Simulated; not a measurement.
# C: scans of the energy surface

Aim: for C, get the zone-centre phonons and freeze in mode 4 at growing amplitude.

A COD entry behind a cell of this session may itself be a prediction, so a difference from it is no test against experiment.

Program: an electronic-structure code. Level of theory: DFT r2SCAN, scalar-relativistic, plane waves, PAW. These are calculated values, not measurements.

1 further run of the same task is left out (set aside as unsound or not needed). Runs told in other sessions of the task aren't counted.

### 1 The structure to begin with

It takes space group R-3m (No. 166, trigonal). The conventional cell has a = 2.511 Å, b = 2.511 Å, c = 31.008 Å, α = 90.00°, β = 90.00°, γ = 120.00°. C (site symmetry 3m) has 4 C at 1.54 Å in its first shell of neighbours. C (site symmetry 3m) is surrounded by 4 C at 1.54 to 1.57 Å.

As a file:

```
C
1.0
     1.25567    0.72496   10.33600
    -1.25567    0.72496   10.33600
     0.00000   -1.44992   10.33600
C
10
Direct
  0.02482 0.02482 0.02482
  0.97518 0.97518 0.97518
  0.10870 0.10870 0.10870
  0.89130 0.89130 0.89130
  0.15837 0.15837 0.15837
  0.84163 0.84163 0.84163
  0.37485 0.37485 0.37485
  0.62515 0.62515 0.62515
  0.42533 0.42533 0.42533
  0.57467 0.57467 0.57467
```

It is the result of an earlier relaxation at this level (volume 5.65 Å³/atom; gap on the mesh: 4.74 eV).

### 2 Zero of energy

Reference values: F = -2515.4747 eV; pressure 0.00 GPa; largest force 0.000 eV/Å; gap on the mesh 4.74 eV. It was computed beforehand with the settings of the runs below.

### 3 Harmonic modes of this cell

input.yaml reads:

```yaml
crystal:
  lattice:
    - [1.2556695594, 0.7249611581, 10.3359979285]
    - [-1.2556695594, 0.7249611581, 10.3359979285]
    - [0.0, -1.4499223163, 10.3359979285]
  atoms:
    - { symbol: C, position: [0.0248178013, 0.0248178013, 0.0248178013] }
    - { symbol: C, position: [0.9751821987, 0.9751821987, 0.9751821987] }
    - { symbol: C, position: [0.1086959629, 0.1086959629, 0.1086959629] }
    - { symbol: C, position: [0.8913040371, 0.8913040371, 0.8913040371] }
    - { symbol: C, position: [0.1583685877, 0.1583685877, 0.1583685877] }
    - { symbol: C, position: [0.8416314123, 0.8416314123, 0.8416314123] }
    - { symbol: C, position: [0.3748531781, 0.3748531781, 0.3748531781] }
    - { symbol: C, position: [0.6251468219, 0.6251468219, 0.6251468219] }
    - { symbol: C, position: [0.4253325572, 0.4253325572, 0.4253325572] }
    - { symbol: C, position: [0.5746674428, 0.5746674428, 0.5746674428] }
basis:
  ecutwfc: 500
kpoints:
  mp_grid: { grid: [12, 12, 12] }
hamiltonian:
  xc: r2scan
scf:
  occupations: { method: gaussian, width: 0.05 }
output:
  eigenvalues: true
phonons:
  method: fd
  supercell: [1, 1, 1]
  amplitude: 0.02
  eigenvectors: true
  dielectric: false
```

The run is started by

```
> dft run input.yaml --threads 2 --pin off --max-ram 5120MiB --backend cpu --events-out ev --progress --plain --runs-dir out
```

What it wrote, cut to the lines that bear on the results:

```text
Warning: RAYON_NUM_THREADS=2 ignored (pool sized by the plan → 2); use --threads N
[...]
Pseudopotentials: kind: paw
Pseudopotential: C, paw, valence charge 4, recommended cutoff 500 eV (meta_gga), C.paw
Functional definition: r2SCAN
[...]
Crystal: 10 atoms, lattice volume = 56.454 Å³
Basis set: ecut = 500 eV, 1435 PW (Γ), exchange–correlation on 400×400×400 points (125 copies of the dense FFT grid, shifted against one another)
Bands: 30, of which v1, the nominal top of the filled ones, is band 20 counted from 1 (19 counted from 0)
Symmetry: 12 space group operations
k-points: 189 of 1728
[...]
  symmetry images taken by strict's conditions (phonons.symmetry_images: auto; settled by no image being taken that strict refuses)
  ASR residual: 1.278e-3 → 0.000e0 eV/Å²; symmetrization residual: 1.003e-3 eV/Å²
  largest component of a force at the reference: 3.8e-4 eV/Å
  ASR residual per site (eV/Å²): 7.44e-4 7.44e-4 6.50e-4 6.50e-4 1.65e-4 1.65e-4 1.28e-3 1.28e-3 7.64e-4 7.64e-4
  Γ frequencies (cm⁻¹): 0.00 0.00 0.00 341.99 341.99 353.52 353.52 527.61 527.61 533.28 533.28 580.44 586.26 987.63 987.99 1223.48 1223.48 1228.54 1228.54 1280.67 1280.67 1284.35 1284.35 1293.72 1296.45 1319.09 1319.36 1324.98 1324.98 1337.69
  density of states and harmonic sums: on the 28×28×28 q-mesh, interpolated from the force constants of a 1×1×1 supercell (no non-analytic term)
  largest difference from the sums on the solved wave vectors: F 2.03e-1 eV, S 1.15e-4 and C_V 2.47e-4 eV/K
[...]
```

Run time: 5.6 min. Hardware: 2 threads of AMD EPYC 9R45 (Zen 5), shared host; peak memory 5.1 GiB.

The modes, lowest first (cm⁻¹, without the LO–TO term): 1: 0, 2: 0, 3: 0, 4: 342, 5: 342, 6: 354, 7: 354, 8: 528, 9: 528, 10: 533, 11: 533, 12: 580, 13: 586, 14: 988, 15: 988, 16: 1223, 17: 1223, 18: 1229, 19: 1229, 20: 1281, 21: 1281, 22: 1284, 23: 1284, 24: 1294, 25: 1296, 26: 1319, 27: 1319, 28: 1325, 29: 1325, 30: 1338. Three modes near zero are the rigid translations.

### 4 Setting up a frozen normal mode

Mode 4 of the phonon run on this cell, counted from the lowest, is frozen in: each atom moves by x times its row below, so x is the largest displacement.

```
atom      ux      uy     uz
  C1  -0.652  -0.652  0.000
  C2  -0.652  -0.652  0.000
  C3   0.324   0.324  0.000
  C4   0.324   0.324  0.000
  C5   0.707   0.707  0.000
  C6   0.707   0.707  0.000
  C7  -0.565  -0.565  0.000
  C8  -0.565  -0.565  0.000
  C9   0.185   0.185  0.000
 C10   0.185   0.185  0.000
```

### 5 At x = -0.120 Å

input.yaml reads:

```yaml
crystal:
  lattice:
    - [1.2556695594, 0.7249611581, 10.3359979285]
    - [-1.2556695594, 0.7249611581, 10.3359979285]
    - [0.0, -1.4499223163, 10.3359979285]
  atoms:
    - { symbol: C, position: [0.073938566, 0.0116559321, -0.0111410941] }
    - { symbol: C, position: [1.0243029634, 0.9620203295, 0.9392233033] }
    - { symbol: C, position: [0.0842573249, 0.1152442762, 0.1265862876] }
    - { symbol: C, position: [0.8668653991, 0.8978523504, 0.9091943618] }
    - { symbol: C, position: [0.105073273, 0.1726490242, 0.1973834658] }
    - { symbol: C, position: [0.7883360976, 0.8559118488, 0.8806462904] }
    - { symbol: C, position: [0.41740268, 0.3634520734, 0.3437047809] }
    - { symbol: C, position: [0.6676963238, 0.6137457172, 0.5939984247] }
    - { symbol: C, position: [0.4113962433, 0.4290667813, 0.4355346471] }
    - { symbol: C, position: [0.5607311289, 0.5784016669, 0.5848695327] }
basis:
  ecutwfc: 500
kpoints:
  mp_grid: { grid: [12, 12, 12] }
hamiltonian:
  xc: r2scan
scf:
  occupations: { method: gaussian, width: 0.05 }
output:
  forces: true
  stress: true
  eigenvalues: true
```

The run is started by

```
> dft run input.yaml --threads 2 --pin off --max-ram 5120MiB --backend cpu --events-out ev --progress --plain --runs-dir out
```

What it wrote, cut to the lines that bear on the results:

```text
Warning: RAYON_NUM_THREADS=2 ignored (pool sized by the plan → 2); use --threads N
[...]
Pseudopotentials: kind: paw
Pseudopotential: C, paw, valence charge 4, recommended cutoff 500 eV (meta_gga), C.paw
Functional definition: r2SCAN
[...]
Crystal: 10 atoms, lattice volume = 56.454 Å³
Basis set: ecut = 500 eV, 1435 PW (Γ), FFT grids on a1−a3, a2−a3, a3, exchange–correlation on 80×80×320 points (64 copies of the dense FFT grid, shifted against one another)
[...]
  atom   5  C      0.44287618     0.43738212     0.01144440
  atom   6  C      0.43193333     0.43741290    -0.01036801
  atom   7  C     -0.38314384    -0.34992304     0.00082902
  atom   8  C     -0.31664469    -0.34988135    -0.00243034
[...]
--- Stress (GPa, compression-positive) ---
       -0.071751      -0.460975       0.278374
       -0.460975      -0.069658       0.000123
        0.278374       0.000123       0.599929
  P = ⅓ Tr σ = 0.1528 GPa (1.528 kbar)
--- Band table (eV; the first three rows and the last of 868) ---
[...]
```

Run time: 37 s. Hardware: 2 threads of AMD EPYC 9R45 (Zen 5), shared host; peak memory 1.7 GiB.

### 6 x = 0.090 Å

input.yaml reads:

```yaml
crystal:
  lattice:
    - [1.2556695594, 0.7249611581, 10.3359979285]
    - [-1.2556695594, 0.7249611581, 10.3359979285]
    - [0.0, -1.4499223163, 10.3359979285]
  atoms:
    - { symbol: C, position: [-0.0120227722, 0.0346892032, 0.0517869729] }
    - { symbol: C, position: [0.9383416252, 0.9850536006, 1.0021513703] }
    - { symbol: C, position: [0.1270249414, 0.1037847279, 0.0952782194] }
    - { symbol: C, position: [0.9096330156, 0.8863928021, 0.8778862936] }
    - { symbol: C, position: [0.1983400737, 0.1476582603, 0.1291074291] }
    - { symbol: C, position: [0.8816028983, 0.8309210849, 0.8123702537] }
    - { symbol: C, position: [0.3429410517, 0.3834040066, 0.398214476] }
    - { symbol: C, position: [0.5932346955, 0.6336976504, 0.6485081198] }
    - { symbol: C, position: [0.4357847926, 0.4225318892, 0.4176809898] }
    - { symbol: C, position: [0.5851196782, 0.5718667748, 0.5670158754] }
basis:
  ecutwfc: 500
kpoints:
  mp_grid: { grid: [12, 12, 12] }
hamiltonian:
  xc: r2scan
scf:
  occupations: { method: gaussian, width: 0.05 }
output:
  forces: true
  stress: true
  eigenvalues: true
```

The run is started by

```
> dft run input.yaml --threads 2 --pin off --max-ram 5120MiB --backend cpu --events-out ev --progress --plain --runs-dir out
```

What it wrote, cut to the lines that bear on the results:

```text
[...]
SCF converged after 7 iterations
Free energy (F): -2515.358924 eV
[...]
E sigma→0 (E₀):  -2515.358924 eV
Fermi energy:    15.838993 eV
[...]
--- Forces (eV/Å), atoms counted from 1 ---
  atom   1  C      0.31417593     0.30310482     0.00071288
  atom   2  C      0.29201615     0.30307846    -0.00093411
  atom   3  C     -0.13074854    -0.15095686     0.01623124
  atom   4  C     -0.17118770    -0.15098465    -0.01697710
  atom   5  C     -0.32538383    -0.32845607     0.00598913
  atom   6  C     -0.33150860    -0.32844548    -0.00644413
  atom   7  C      0.24395688     0.26270700     0.00167868
  atom   8  C      0.28146924     0.26271978    -0.00100814
[...]
--- Stress (GPa, compression-positive) ---
       -0.038122      -0.260039       0.156612
       -0.260039      -0.037445       0.000040
        0.156613       0.000040       0.334263
  P = ⅓ Tr σ = 0.0862 GPa (0.862 kbar)
--- Band table (eV; the first three rows and the last of 868) ---
[...]
```

Wall time 36 s (2 threads of AMD EPYC 9R45 (Zen 5), shared host); peak memory 1.7 GiB.

### 7 x = -0.060 Å

input.yaml reads:

```yaml
crystal:
  lattice:
    - [1.2556695594, 0.7249611581, 10.3359979285]
    - [-1.2556695594, 0.7249611581, 10.3359979285]
    - [0.0, -1.4499223163, 10.3359979285]
  atoms:
    - { symbol: C, position: [0.0493781836, 0.0182368667, 0.0068383536] }
    - { symbol: C, position: [0.999742581, 0.9686012641, 0.957202751] }
    - { symbol: C, position: [0.0964766439, 0.1119701196, 0.1176411252] }
    - { symbol: C, position: [0.8790847181, 0.8945781938, 0.9002491994] }
    - { symbol: C, position: [0.1317209304, 0.165508806, 0.1778760268] }
    - { symbol: C, position: [0.814983755, 0.8487716306, 0.8611388514] }
    - { symbol: C, position: [0.3961279291, 0.3691526258, 0.3592789795] }
    - { symbol: C, position: [0.6464215729, 0.6194462696, 0.6095726233] }
    - { symbol: C, position: [0.4183644002, 0.4271996692, 0.4304336021] }
    - { symbol: C, position: [0.5676992858, 0.5765345548, 0.5797684877] }
basis:
  ecutwfc: 500
kpoints:
  mp_grid: { grid: [12, 12, 12] }
hamiltonian:
  xc: r2scan
scf:
  occupations: { method: gaussian, width: 0.05 }
output:
  forces: true
  stress: true
  eigenvalues: true
```

The run is started by

```
> dft run input.yaml --threads 2 --pin off --max-ram 5120MiB --backend cpu --events-out ev --progress --plain --runs-dir out
```

What it wrote, cut to the lines that bear on the results:

```text
Warning: RAYON_NUM_THREADS=2 ignored (pool sized by the plan → 2); use --threads N
[...]
Pseudopotentials: kind: paw
Pseudopotential: C, paw, valence charge 4, recommended cutoff 500 eV (meta_gga), C.paw
Functional definition: r2SCAN
[...]
Crystal: 10 atoms, lattice volume = 56.454 Å³
Basis set: ecut = 500 eV, 1435 PW (Γ), FFT grids on a1−a3, a2−a3, a3, exchange–correlation on 80×80×320 points (64 copies of the dense FFT grid, shifted against one another)
[...]
  atom   5  C      0.22050756     0.21915405     0.00296670
  atom   6  C      0.21779972     0.21915687    -0.00282008
  atom   7  C     -0.18361951    -0.17526713     0.00062181
  atom   8  C     -0.16691484    -0.17526362    -0.00083701
[...]
--- Stress (GPa, compression-positive) ---
       -0.014527      -0.115806       0.069610
       -0.115806      -0.014396       0.000009
        0.069610       0.000009       0.148264
  P = ⅓ Tr σ = 0.0398 GPa (0.398 kbar)
--- Band table (eV; the first three rows and the last of 868) ---
[...]
```

Run time: 36 s. Hardware: 2 threads of AMD EPYC 9R45 (Zen 5), shared host; peak memory 1.7 GiB.

### 8 At x = 0.030 Å

input.yaml reads:

```yaml
crystal:
  lattice:
    - [1.2556695594, 0.7249611581, 10.3359979285]
    - [-1.2556695594, 0.7249611581, 10.3359979285]
    - [0.0, -1.4499223163, 10.3359979285]
  atoms:
    - { symbol: C, position: [0.0125376101, 0.0281082686, 0.0338075252] }
    - { symbol: C, position: [0.9629020075, 0.978472666, 0.9841719226] }
    - { symbol: C, position: [0.1148056224, 0.1070588846, 0.1042233817] }
    - { symbol: C, position: [0.8974136966, 0.8896669588, 0.8868314559] }
    - { symbol: C, position: [0.1716924164, 0.1547984786, 0.1486148682] }
    - { symbol: C, position: [0.854955241, 0.8380613032, 0.8318776928] }
    - { symbol: C, position: [0.3642158026, 0.3777034543, 0.3826402774] }
    - { symbol: C, position: [0.6145094464, 0.6279970981, 0.6329339212] }
    - { symbol: C, position: [0.4288166357, 0.4243990012, 0.4227820347] }
    - { symbol: C, position: [0.5781515213, 0.5737338868, 0.5721169203] }
basis:
  ecutwfc: 500
kpoints:
  mp_grid: { grid: [12, 12, 12] }
hamiltonian:
  xc: r2scan
scf:
  occupations: { method: gaussian, width: 0.05 }
output:
  forces: true
  stress: true
  eigenvalues: true
  write_density: true
  write_potential: true
  elf: true
  volumetric_format: npy
```

The run is started by

```
> dft run input.yaml --threads 2 --pin off --max-ram 5120MiB --backend cpu --events-out ev --progress --plain --runs-dir out
```

What it wrote:

```text
Warning: RAYON_NUM_THREADS=2 ignored (pool sized by the plan → 2); use --threads N
basis.fft_grid_basis auto: the FFT boxes are laid along the combinations [[1, -1, 0], [0, 1, 0], [0, -1, 1]] of the cell's own vectors, 2.511, 10.437 and 2.511 Å long. The dense box has 20×80×20 points. Along the cell's own vectors, as sized, it would have 80×80×80, 16.00 times as many. basis.fft_grid_basis: typed keeps the cell's own vectors: state it where this run's energies or levels are differenced outside the engine with another run's, or held beside a run that keeps those vectors. Those combinations have planes normal to reciprocal vector 3, as the cell's own vectors have. Each planar average written beside output.write_density, output.write_potential has a row for each plane of the box: 20. The volumetric files lie along those combinations, not along the cell's own vectors: a cube or XSF file states them, and fields.json those of NumPy files.
Engine: dft, x86_64-unknown-linux-gnu
Pseudopotentials: kind: paw
Pseudopotential: C, paw, valence charge 4, recommended cutoff 500 eV (meta_gga), C.paw
Functional definition: r2SCAN
  parameter k0 = 0.174
  parameter k1 = 0.065
  parameter a1 = 4.9479
  exchange = r2scan_x(k0 = k0, k1 = k1, a1 = a1)
  correlation = r2scan_c
Crystal: 10 atoms, lattice volume = 56.454 Å³
Basis set: ecut = 500 eV, 1435 PW (Γ), FFT grids on a1−a2, a2, −a2+a3, exchange–correlation on 80×320×80 points (64 copies of the dense FFT grid, shifted against one another)
Bands: 30, of which v1, the nominal top of the filled ones, is band 20 counted from 1 (19 counted from 0)
Symmetry: 1 space group operations
Space group: P1 (ITA 1), of the structure as read, at distance tolerance 3.8e-5 Å
k-points: 868 of 1728 (time reversal used)
Non-local potential: C, projectors of the file, l = 0: 2, l = 1: 2, l = 2: 1
PAW form: soft (Blöchl's): semilocal exchange-correlation on the pseudo side does not see the compensation charge
PAW frozen core: C, regenerated for the run's functional (the file was generated under x = pbe(κ = 0.804, μ = 0.2195149727645171), c = pbe(β = 0.06672455060314922))
PAW one-centre angular grid: C, 302 points (default); XC on 239 of its mesh's 2573 points in the sphere
Initial density: superposition of atomic densities (neutral atoms: chi_scale 0, normalization atom), corrected by the library's trained network
Initial wavefunctions: pseudopotential atomic-orbital guess
Functional: x = r2scan, c = r2scan; τ floored in thin density (d = 2e-4 eV/Å³)
SCF iter   1: F=—  HF=-2515.180012 eV  |F-HF|=—  |Δ(HF+E_count)|=         —  Δρ=9.40e-3  dr2=1.85e-2  dr2_τ=1.93e0  ethr=1.77e-3  ⟨swp⟩=6.0  Hψ=127315  notcnv=0  defer=570
preconditioner: auto → none  [insulator: Δε(μ)=4.675 eV  Ē_g=18.072 eV  σ=0.050 eV  W_gap=1.00  n_scr=8 (ndim 8)  ℏωp=31.3 eV  f_vac=0.000  D(μ)=0.00/eV (n_scr^D=0)  ε∞_Penn≈4.0]
SCF iter   2: F=—  HF=-2515.462149 eV  |F-HF|=—  |Δ(HF+E_count)|=   2.82e-1  Δρ=5.86e-3  dr2=7.55e-3  dr2_τ=3.88e-4  ethr=4.61e-5  ⟨swp⟩=2.1  Hψ=56096  notcnv=0  defer=3036
SCF iter   3: F=—  HF=-2515.462965 eV  |F-HF|=—  |Δ(HF+E_count)|=   8.15e-4  Δρ=2.36e-3  dr2=6.23e-3  dr2_τ=1.70e-4  ethr=1.89e-5  ⟨swp⟩=2.1  Hψ=40394  notcnv=0  defer=3036
SCF iter   4: F=—  HF=-2515.462133 eV  |F-HF|=—  |Δ(HF+E_count)|=   8.32e-4  Δρ=7.43e-4  dr2=1.37e-3  dr2_τ=3.98e-5  ethr=1.56e-5  ⟨swp⟩=2.1  Hψ=37257  notcnv=0  defer=3036
SCF iter   5: F=—  HF=-2515.461829 eV  |F-HF|=—  |Δ(HF+E_count)|=   3.04e-4  Δρ=2.26e-4  dr2=1.84e-5  dr2_τ=2.75e-6  ethr=3.43e-6  ⟨swp⟩=2.0  Hψ=30787  notcnv=0  defer=3036
SCF iter   6: F=—  HF=-2515.461824 eV  |F-HF|=—  |Δ(HF+E_count)|=   5.11e-6  Δρ=7.64e-5  dr2=1.31e-6  dr2_τ=2.47e-7  ethr=4.60e-8  ⟨swp⟩=2.5  Hψ=41762  notcnv=0  defer=3036
SCF iter   7: F=-2515.461825 eV  HF=-2515.461825 eV  |F-HF|=4.98e-8  |Δ(HF+E_count)|=   7.54e-7  Δρ=2.09e-5  dr2=7.55e-8  dr2_τ=1.25e-8  ethr=2.50e-10  ⟨swp⟩=13.3  Hψ=189346  notcnv=0
SCF 1 converged in 7 iterations: F = -2515.461825 eV  dr2 = 7.55e-8
SCF converged after 7 iterations
Free energy (F): -2515.461825 eV
Harris-Foulkes:  -2515.461825 eV  (|F-HF|=4.98e-8)
Internal energy: -2515.461825 eV  (E = F + TS)
E sigma→0 (E₀):  -2515.461825 eV
Fermi energy:    15.852020 eV
--- Per-component energies (eV) ---
  E_band       = 153.474408
  E_kinetic    = 922.287311
  E_local      = -605.984959  (includes V_loc(G=0)·N_el)
  E_nonlocal   = 262.968093
  E_hartree    = 134.012252
  E_xc         = -479.767229
  E_vxc        = -662.992213  (∫ρ·V_xc dr)
  E_paw        = -1007.292573  (= ΣΔE_a)
  E_vpaw       = -65.812139  (= ΣTr[D̂ρ^β])
  E_aug_tail   = 0.000042  (compensation charges beyond the density's cutoff)
  E_vtau       = 34.984521  (kinetic-family band-sum trace: ∫τ·v_τ [+ j·A + Jᵃ·Aᵃ] dr)
  E_ewald      = -1741.437026
  E_core_change = -0.247737  (= ΣΔE_core)
  E_smearing   = -0.000000  (= −TS)
  E_closure    = 0.000000  (closes the sum)
  Σ components = -2515.461825   (vs F -2515.461825, Δ=0.00e0)
--- Forces (eV/Å), atoms counted from 1 ---
  atom   1  C      0.10219161     0.10095934     0.00014598
  atom   2  C      0.09971930     0.10096237    -0.00015333
  atom   3  C     -0.04802825    -0.05027663     0.00196353
  atom   4  C     -0.05253251    -0.05027902    -0.00199540
  atom   5  C     -0.10929776    -0.10962893     0.00090224
  atom   6  C     -0.10997222    -0.10962764    -0.00091752
  atom   7  C      0.08557835     0.08767299     0.00020663
  atom   8  C      0.08975829     0.08767095    -0.00018476
  atom   9  C     -0.03155203    -0.02870553    -0.00266006
  atom  10  C     -0.02586401    -0.02870804     0.00268740
  max |Σ_I F_I| component: 3.99e-5 eV/Å
--- Stress (GPa, compression-positive) ---
       -0.000539      -0.028986       0.017402
       -0.028986      -0.000525      -0.000003
        0.017402      -0.000003       0.038195
  P = ⅓ Tr σ = 0.0124 GPa (0.124 kbar)
--- Band table (eV; the first three rows and the last of 868) ---
  k-point 0: bands = ["-9.3765", "-8.2731", "-8.1941", "-4.9859", "-4.9645", "1.2352", "1.2665", "8.0760", "8.1285", "10.5684", "10.5690", "10.6121", "10.6126", "12.0060", "12.0064", "12.1120", "12.1159", "13.3040", "13.4823", "13.4846", "19.1272", "19.1272", "19.2753", "20.6465", "20.6468", "21.1161", "21.1186", "21.2811", "21.6367", "22.2655"]
  k-point 1: bands = ["-9.1959", "-8.1289", "-7.9807", "-4.9161", "-4.6949", "1.2372", "1.5630", "7.9487", "8.3400", "9.6012", "9.7854", "10.1601", "10.2485", "11.0239", "11.4487", "11.6506", "11.8435", "12.6816", "13.0256", "13.1977", "19.2639", "19.5489", "19.5933", "20.4365", "21.0671", "21.1618", "21.5685", "21.7549", "22.1321", "22.4285"]
  k-point 2: bands = ["-8.6559", "-7.6513", "-7.3903", "-4.5166", "-4.0826", "1.5156", "2.1406", "7.3671", "7.7216", "7.8555", "8.5332", "9.0360", "9.2768", "9.3979", "9.8230", "10.8342", "10.8614", "11.1215", "12.3205", "12.4907", "19.0971", "19.6432", "20.2665", "20.5286", "21.0238", "21.8160", "22.3521", "22.6979", "22.7391", "23.0671"]
  k-point 867: bands = ["-9.1068", "-9.0722", "-6.8674", "-6.7974", "-3.4959", "-0.7114", "4.4748", "4.5584", "10.3873", "10.3881", "11.1267", "11.1272", "11.2246", "11.2266", "11.5042", "11.5158", "12.9833", "12.9836", "13.0380", "13.0389", "19.6412", "19.6415", "19.7569", "19.7577", "20.2306", "20.2959", "21.6834", "21.6837", "21.8981", "22.2511"]
```

Run time: 67 s. Hardware: 2 threads of AMD EPYC 9R45 (Zen 5), shared host; peak memory 1.7 GiB.

Density in a lattice plane of the grid's cell (edges 10.44 and 2.51 Å, at 0.013 of the third edge), which holds C.

Ten even steps from '0' (0.15 e/Å³) to '9' (1.86 e/Å³):
```
457410132003876798201587
113310110003875565100342
002310122114851122100220
025410156447830001000221
479510289767830012100365
899510266436852366201599
```
Columns run along the first of these edges and rows up along the second, over one cell in 24 and 6 even steps from the bottom left corner. Atoms in the plane (fractional): C at (0.07, 0.03), C at (0.93, 0.98).

ELF in the same plane.

Ten even steps from '0' (0.04) to '9' (0.94):
```
867720364116748825402635
247632232005658746301674
025531354238983245212441
248720365775760013212563
863620441884661145301666
940510464668985646401505
```
Columns run along the first of these edges and rows up along the second, over one cell in 24 and 6 even steps from the bottom left corner. Atoms in the plane (fractional): C at (0.07, 0.03), C at (0.93, 0.98).

Both are smooth fields of the valence electrons: close to the nuclei they are not physical.

The highest ELF values outside the cores: 0.94 on the C–C line, 0.7 Å from C.

[end of part 1 of 2]
